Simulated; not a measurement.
# CH9HfNO3Si: a spread of methods and bases, part 2 of 2

Gaussian basis; the settings change from run to run.

## Step 5: PBE-QIDH/x2c-TZVPPall

This run has atoms shaken by 0.15 Å, high accuracy.

in.yaml

```yaml
crystal:
  periodic: [false, false, false]
  atoms:
    - {symbol: C, position_ang: [1.202140, -1.141379, 2.297006]}
    - {symbol: O, position_ang: [1.079779, -0.610583, 0.921176]}
    - {symbol: Hf, position_ang: [0.686632, 0.192379, -0.650400]}
    - {symbol: N, position_ang: [1.005231, -0.820076, -2.021973]}
    - {symbol: O, position_ang: [1.598599, 1.955115, -0.659368]}
    - {symbol: O, position_ang: [-1.191776, 0.671822, -0.185740]}
    - {symbol: Si, position_ang: [-2.788053, 0.901263, -0.211274]}
    - {symbol: H, position_ang: [1.703108, -2.172754, 2.086827]}
    - {symbol: H, position_ang: [2.190525, -0.356291, 2.777410]}
    - {symbol: H, position_ang: [0.496345, -1.600129, 2.874232]}
    - {symbol: H, position_ang: [1.075006, -0.996924, -3.163268]}
    - {symbol: H, position_ang: [0.658443, -1.857958, -1.914338]}
    - {symbol: H, position_ang: [2.059903, 2.892144, -0.404207]}
    - {symbol: H, position_ang: [-3.646051, 0.037045, -0.260566]}
    - {symbol: H, position_ang: [-3.172425, 1.703992, -1.545271]}
    - {symbol: H, position_ang: [-3.475219, 2.021478, 0.807389]}
basis:
  gaussian: {orbitals: x2c-TZVPPall}
hamiltonian: {xc: {name: PBE-QIDH}}
accuracy: high
output: {forces: true}
```

Run with:

```sh
$ dft run in.yaml --threads 2 --pin off --events-out ev --progress --plain --max-ram 20480MiB --backend cuda --devices 0, --max-vram 18GiB
```

Log, cut to the lines that bear on the results:

```text
Functional definition: PBE-QIDH
  name "PBE-QIDH"
  cite "Brémond, Sancho-García, Pérez-Jiménez & Adamo, J. Chem. Phys. 141, 031101 (2014) doi:10.1063/1.4890314"
  cite "Perdew, Burke & Ernzerhof, Phys. Rev. Lett. 77, 3865 (1996) doi:10.1103/PhysRevLett.77.3865"
[...]
7344 factors; integrals over basis functions are off by at most 7.2e-8 eV
[...]
mean field -426990.91584657 eV, -15691.6267325237 hartree, gradient 7.1e-8 eV, S^2 0.000000; 0 other end points of the search recorded, 0 dependent functions left out
33 core orbitals not correlated: weight in the atoms' cores, before any rotation towards them, 1.000 or more for the frozen orbitals, at most 0.000 for the correlated occupied ones
reference -426990.91584899 eV, -15691.6267326127 hartree; 33, 33 occupied and 354, 354 virtual orbitals, 7344 factors
second order -54.07812703 eV of doubles, -0.00000000 eV of singles
[...]
Atom 6 at    -2.788053     0.901263    -0.211274 Å, force     4.002778     9.830391    -0.862905 eV/Å
Atom 7 at     1.703108    -2.172754     2.086827 Å, force     0.182048     1.826441     0.372483 eV/Å
Atom 8 at     2.190525    -0.356291     2.777410 Å, force    -3.878180    -2.835580    -0.842647 eV/Å
Atom 9 at     0.496345    -1.600129     2.874232 Å, force    -3.306845     0.860750     1.428994 eV/Å
Atom 10 at     1.075006    -0.996924    -3.163268 Å, force     0.206902     1.390123     3.970915 eV/Å
Atom 11 at     0.658443    -1.857958    -1.914338 Å, force     0.907759     2.338678     0.538757 eV/Å
Atom 12 at     2.059903     2.892144    -0.404207 Å, force    -2.152145    -4.398638    -1.124768 eV/Å
Atom 13 at    -3.646051     0.037045    -0.260566 Å, force    -5.326261    -6.974965     0.093845 eV/Å
Atom 14 at    -3.172425     1.703992    -1.545271 Å, force     0.599405    -0.823284     1.066082 eV/Å
Atom 15 at    -3.475219     2.021478     0.807389 Å, force     1.387739    -1.625022    -0.799081 eV/Å
Dipole moment:     0.568856    -0.829764    -0.129540 e Å
```

Run time: 25 s. Hardware: 1 × H100 (card shared with other runs) with 2 threads of AMD EPYC 7R13, shared host; peak host memory 7.2 GiB.

Largest force 17.698 eV/Å, dipole 4.87 D.

## Step 6: B3LYP5/def2-SVP

This run has finite nuclei.

in.yaml

```yaml
crystal:
  periodic: [false, false, false]
  atoms:
    - {symbol: C, position_ang: [1.483115, -1.229132, 2.284878]}
    - {symbol: O, position_ang: [1.119590, -0.644709, 1.081318]}
    - {symbol: Hf, position_ang: [0.601870, 0.259131, -0.527967]}
    - {symbol: N, position_ang: [0.830598, -1.046379, -2.080621]}
    - {symbol: O, position_ang: [1.641167, 1.824712, -0.963728]}
    - {symbol: O, position_ang: [-1.290517, 0.752816, -0.338450]}
    - {symbol: Si, position_ang: [-2.886774, 1.047100, -0.342612]}
    - {symbol: H, position_ang: [1.915931, -2.221341, 2.115988]}
    - {symbol: H, position_ang: [2.227058, -0.617046, 2.806737]}
    - {symbol: H, position_ang: [0.611985, -1.341899, 2.939761]}
    - {symbol: H, position_ang: [1.136362, -0.793070, -3.009124]}
    - {symbol: H, position_ang: [0.666004, -2.042147, -2.055276]}
    - {symbol: H, position_ang: [2.150717, 2.623700, -0.885218]}
    - {symbol: H, position_ang: [-3.657005, -0.227750, -0.328236]}
    - {symbol: H, position_ang: [-3.277807, 1.817045, -1.555827]}
    - {symbol: H, position_ang: [-3.272312, 1.838957, 0.858365]}
basis:
  gaussian: {orbitals: def2-SVP, nuclear_model: gaussian}
hamiltonian: {xc: {name: B3LYP5}}
output: {forces: true}
```

Run with:

```sh
$ dft run in.yaml --threads 2 --pin off --events-out ev --progress --plain --max-ram 20480MiB --backend cpu
```

Log, cut to the lines that bear on the results:

```text
Functional definition: B3LYP5
  name "B3LYP5"
  cite "Stephens, Devlin, Chabalowski & Frisch, J. Phys. Chem. 98, 11623 (1994) doi:10.1021/j100096a001"
  cite "Becke, Phys. Rev. A 38, 3098 (1988) doi:10.1103/PhysRevA.38.3098"
  cite "Lee, Yang & Parr, Phys. Rev. B 37, 785 (1988) doi:10.1103/PhysRevB.37.785"
  cite "Vosko, Wilk & Nusair, Can. J. Phys. 58, 1200 (1980) doi:10.1139/p80-159"
[...]
1626 factors; integrals over basis functions are off by at most 1.3e-3 eV
[...]
mean field -17990.98805555 eV, -661.1566163116 hartree, gradient 5.8e-5 eV, S^2 0.000000; 0 other end points of the search recorded, 0 dependent functions left out
[...]
reference -17990.98845459 eV, -661.1566309761 hartree; 36, 36 occupied and 129, 129 virtual orbitals, 1626 factors
Total energy: -17990.98845459 eV, -661.1566309761 hartree
[...]
Atom 6 at    -2.886774     1.047100    -0.342612 Å, force    -0.875117     0.173530     0.007830 eV/Å
Atom 7 at     1.915931    -2.221341     2.115988 Å, force     0.143076    -0.318531     0.006778 eV/Å
Atom 8 at     2.227058    -0.617046     2.806737 Å, force     0.235604     0.154022     0.204927 eV/Å
Atom 9 at     0.611985    -1.341899     2.939761 Å, force    -0.238587    -0.061766     0.246776 eV/Å
Atom 10 at     1.136362    -0.793070    -3.009124 Å, force     0.123778     0.062087    -0.423181 eV/Å
Atom 11 at     0.666004    -2.042147    -2.055276 Å, force    -0.070456    -0.440915    -0.038856 eV/Å
Atom 12 at     2.150717     2.623700    -0.885218 Å, force     0.225245     0.353928    -0.014895 eV/Å
Atom 13 at    -3.657005    -0.227750    -0.328236 Å, force    -0.091901    -0.093030    -0.000301 eV/Å
Atom 14 at    -3.277807     1.817045    -1.555827 Å, force    -0.061740     0.065242    -0.094413 eV/Å
Atom 15 at    -3.272312     1.838957     0.858365 Å, force    -0.064070     0.066482     0.090865 eV/Å
Dipole moment:     0.425559    -0.065407     0.088511 e Å
```

It took 6 s on 2 threads of AMD EPYC 7R13, shared host.

Largest force 0.892 eV/Å, dipole 2.11 D.

## Step 7: B2PLYP/def2-TZVPP

Options: high accuracy.

in.yaml: that of step 6 with these lines changed.

```diff
@@ -20,4 +20,5 @@
 basis:
-  gaussian: {orbitals: def2-SVP, nuclear_model: gaussian}
-hamiltonian: {xc: {name: B3LYP5}}
+  gaussian: {orbitals: def2-TZVPP}
+hamiltonian: {xc: {name: B2PLYP}}
+accuracy: high
 output: {forces: true}
```

Run with:

```sh
$ dft run in.yaml --threads 2 --pin off --events-out ev --progress --plain --max-ram 20480MiB --backend cuda --devices 0, --max-vram 18GiB
```

Log, cut to the lines that bear on the results:

```text
Functional definition: B2PLYP
  name "B2PLYP"
  cite "Grimme, J. Chem. Phys. 124, 034108 (2006) doi:10.1063/1.2148954"
  cite "Becke, Phys. Rev. A 38, 3098 (1988) doi:10.1103/PhysRevA.38.3098"
  cite "Lee, Yang & Parr, Phys. Rev. B 37, 785 (1988) doi:10.1103/PhysRevB.37.785"
[...]
6716 factors; integrals over basis functions are off by at most 4.0e-6 eV
[...]
mean field -17985.12889602 eV, -660.9412961705 hartree, gradient 4.2e-8 eV, S^2 0.000000; 0 other end points of the search recorded, 0 dependent functions left out
10 core orbitals not correlated: weight in the atoms' cores, before any rotation towards them, 1.000 or more for the frozen orbitals, at most 0.000 for the correlated occupied ones
reference -17985.12893665 eV, -660.9412976636 hartree; 26, 26 occupied and 343, 343 virtual orbitals, 6716 factors
second order -51.20187296 eV of doubles, -0.00000000 eV of singles
[...]
Atom 6 at    -2.886774     1.047100    -0.342612 Å, force    -0.361131     0.073335     0.005544 eV/Å
Atom 7 at     1.915931    -2.221341     2.115988 Å, force    -0.051389     0.117108     0.019880 eV/Å
Atom 8 at     2.227058    -0.617046     2.806737 Å, force    -0.088898    -0.071370    -0.064081 eV/Å
Atom 9 at     0.611985    -1.341899     2.939761 Å, force     0.102730     0.013838    -0.078329 eV/Å
Atom 10 at     1.136362    -0.793070    -3.009124 Å, force    -0.007789    -0.033486    -0.007490 eV/Å
Atom 11 at     0.666004    -2.042147    -2.055276 Å, force     0.008331     0.003270    -0.034576 eV/Å
Atom 12 at     2.150717     2.623700    -0.885218 Å, force     0.025555     0.036777    -0.002567 eV/Å
Atom 13 at    -3.657005    -0.227750    -0.328236 Å, force     0.079641     0.138990    -0.001727 eV/Å
Atom 14 at    -3.277807     1.817045    -1.555827 Å, force     0.037746    -0.082830     0.131618 eV/Å
Atom 15 at    -3.272312     1.838957     0.858365 Å, force     0.036578    -0.085169    -0.130319 eV/Å
Dipole moment:     0.420057    -0.057962     0.118489 e Å
```

Wall time 15 s (1 × H100 (card shared with other runs) with 2 threads of AMD EPYC 7R13, shared host); peak host memory 5 GiB.

Largest force 0.567 eV/Å, dipole 2.11 D.

## Step 8: SPW92/def2-mTZVPP

Options: multiplicity 3.

in.yaml: that of step 7 with these lines changed.

```diff
@@ -20,5 +20,4 @@
 basis:
-  gaussian: {orbitals: def2-TZVPP}
-hamiltonian: {xc: {name: B2PLYP}}
-accuracy: high
-output: {forces: true}
+  gaussian: {orbitals: def2-mTZVPP}
+magnetization: {spin_polarized: true, initial_magnetization: 2}
+hamiltonian: {xc: {name: SPW92}}
```

Run with:

```sh
$ dft run in.yaml --threads 2 --pin off --events-out ev --progress --plain --max-ram 20480MiB --backend cpu
```

Log, cut to the lines that bear on the results:

```text
Functional definition: SPW92
  name "SPW92"
  cite "Dirac, Proc. Camb. Phil. Soc. 26, 376 (1930) doi:10.1017/S0305004100016108"
  cite "Slater, Phys. Rev. 81, 385 (1951) doi:10.1103/PhysRev.81.385"
  cite "Perdew & Wang, Phys. Rev. B 45, 13244 (1992) doi:10.1103/PhysRevB.45.13244"
[...]
1885 factors; their error is unknown
[...]
mean field -17902.47080432 eV, -657.9036673282 hartree, gradient 8.4e-6 eV, S^2 2.002233; 10 other end points of the search recorded, 0 dependent functions left out
reference -17902.47087535 eV, -657.9036699386 hartree; 37, 35 occupied and 186, 188 virtual orbitals, 1885 factors
Total energy: -17902.47087535 eV, -657.9036699386 hartree
```

Wall time 18 s (2 threads of AMD EPYC 7R13, shared host).

⟨S²⟩ 2.002.

## Step 9: All runs side by side

| level | charge | multiplicity | geometry | functions | energy (eV) | time |
| --- | --- | --- | --- | --- | --- | --- |
| SVWN5/def2-SVP | 0 | 1 | shaken | 165 | -17889.211 | 3.1 s |
| revPBE/def2-TZVPD | 1 | 2 | relaxed | 361 | -17999.722 | 12 s |
| SPW92/x2c-TZVPPall | 0 | 1 | relaxed | 420 | -426716.284 | 5 s |
| PBE-QIDH/x2c-TZVPPall | 0 | 1 | shaken | 420 | -427008.942 | 25 s |
| B3LYP5/def2-SVP | 0 | 1 | relaxed | 165 | -17990.988 | 6 s |
| B2PLYP/def2-TZVPP | 0 | 1 | relaxed | 379 | -17998.953 | 15 s |
| SPW92/def2-mTZVPP | 0 | 3 | relaxed | 223 | -17902.471 | 18 s |

## Step 10: Results

This closing draws on all 2 parts.

| quantity | value |
| --- | --- |
| runs | 7 |
| quickest | SVWN5/def2-SVP, 3.1 s |
| slowest | PBE-QIDH/x2c-TZVPPall, 25 s |
| spread of total energies, same state and geometry | 408725.3 eV |
| dipole, same state and geometry | 2.11 to 2.11 D |

In words: PBE-QIDH/x2c-TZVPPall took 8 times as long as SVWN5/def2-SVP. The jobs differ in tasks and options as well as level. Total energies at one charge and spin differ by 408725 eV between levels, so only differences within one level mean anything. Some of these runs are scalar-relativistic and others not, which shifts the totals of all-electron atoms past neon by eV; core potentials, where a basis has them, take the core out of the total altogether. At the PBE0-D4/def2-TZVP geometry and in the same state, runs without warnings or point charges leave forces up to 1.49 eV/Å (SPW92/x2c-TZVPPall), against 17.7 eV/Å where the atoms were moved. At that geometry and state the dipole changes by 0 % between the lowest and highest value.
